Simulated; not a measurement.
A first try at a phonon calculation by linear response of Li, space group Fm-3m, using the program's Python interface.

`dfpt_li.py`:
```python
"""DFPT phonons of Li."""

from pathlib import Path

import dft as az
import numpy as np
from pymatgen.core import Lattice, Structure
from pymatgen.io.ase import AseAtomsAdaptor

FILLING = "fermi_dirac"
SIGMA = 0.1
KMESH = (12, 12, 12)

pmg_structure = Structure(
    Lattice([(0.0, 2.202, 2.202), (2.202, 0.0, 2.202), (2.202, 2.202, 0.0)]),
    ["Li"],
    [
        (0.0, 0.0, 0.0),
    ],
)
system = az.Crystal.from_ase(AseAtomsAdaptor.get_atoms(pmg_structure))

model = (
    system.calculation()
    .functional(az.Functional.PBESOL)
    .basis(40 * az.bohr)
    .occupations(FILLING, width=SIGMA)
    .kpoints(*KMESH)
    .phonons("dfpt", points=[(0, 0, 0), (0, 0, 0.5), (0.5, 0.5, 0.5)])
)
result = model.run(threads=1, backend="cpu", runs_dir="runs")
ph = result.phonons

for q in ph.qpoints:
    print("q =", np.round(q.q_frac, 3), "1/cm:", " ".join(f"{w:.1f}" for w in q.omega_inv_cm))
```

Running `python dfpt_li.py` prints:
```text
Traceback (most recent call last):
  File "dfpt_li.py", line 26, in <module>
    .basis(40 * az.bohr)
     ~~~~~^^^^^^^^^^^^^^
  ...
dft.errors.InputError: .basis: cutoff is an energy (a number in eV, or e.g. 30 * az.Ry), got a length: Length(angstrom=21.167088436119997)
```
(Library frames cut from the traceback.)

Find the fault and give the corrected script.

The fault: the cutoff is given as a length, not an energy. The correction:

```diff
--- before
+++ after
@@ -25,3 +25,3 @@
     .functional(az.Functional.PBESOL)
-    .basis(40 * az.bohr)
+    .basis(16 * az.Ha)
     .occupations(FILLING, width=SIGMA)
```

With that change:

`python dfpt_li.py` gives:
```text
q = [0. 0. 0.] 1/cm: -0.0 -0.0 -0.0
q = [0.  0.  0.5] 1/cm: 123.9 123.9 298.0
q = [0.5 0.5 0.5] 1/cm: 123.9 123.9 298.0
```

Reading the output:
- The cell isn't relaxed first, so the values belong to this volume.
- This isn't the structure that Li takes at ambient conditions.
- The structure is taken as given; imaginary modes can come from an unrelaxed or unstable start. Phonons of metals also depend on mesh and smearing.
- Run time: 12 s on 1 thread of Arm Neoverse V1, with other jobs on the host, peak memory 0.52 GiB.
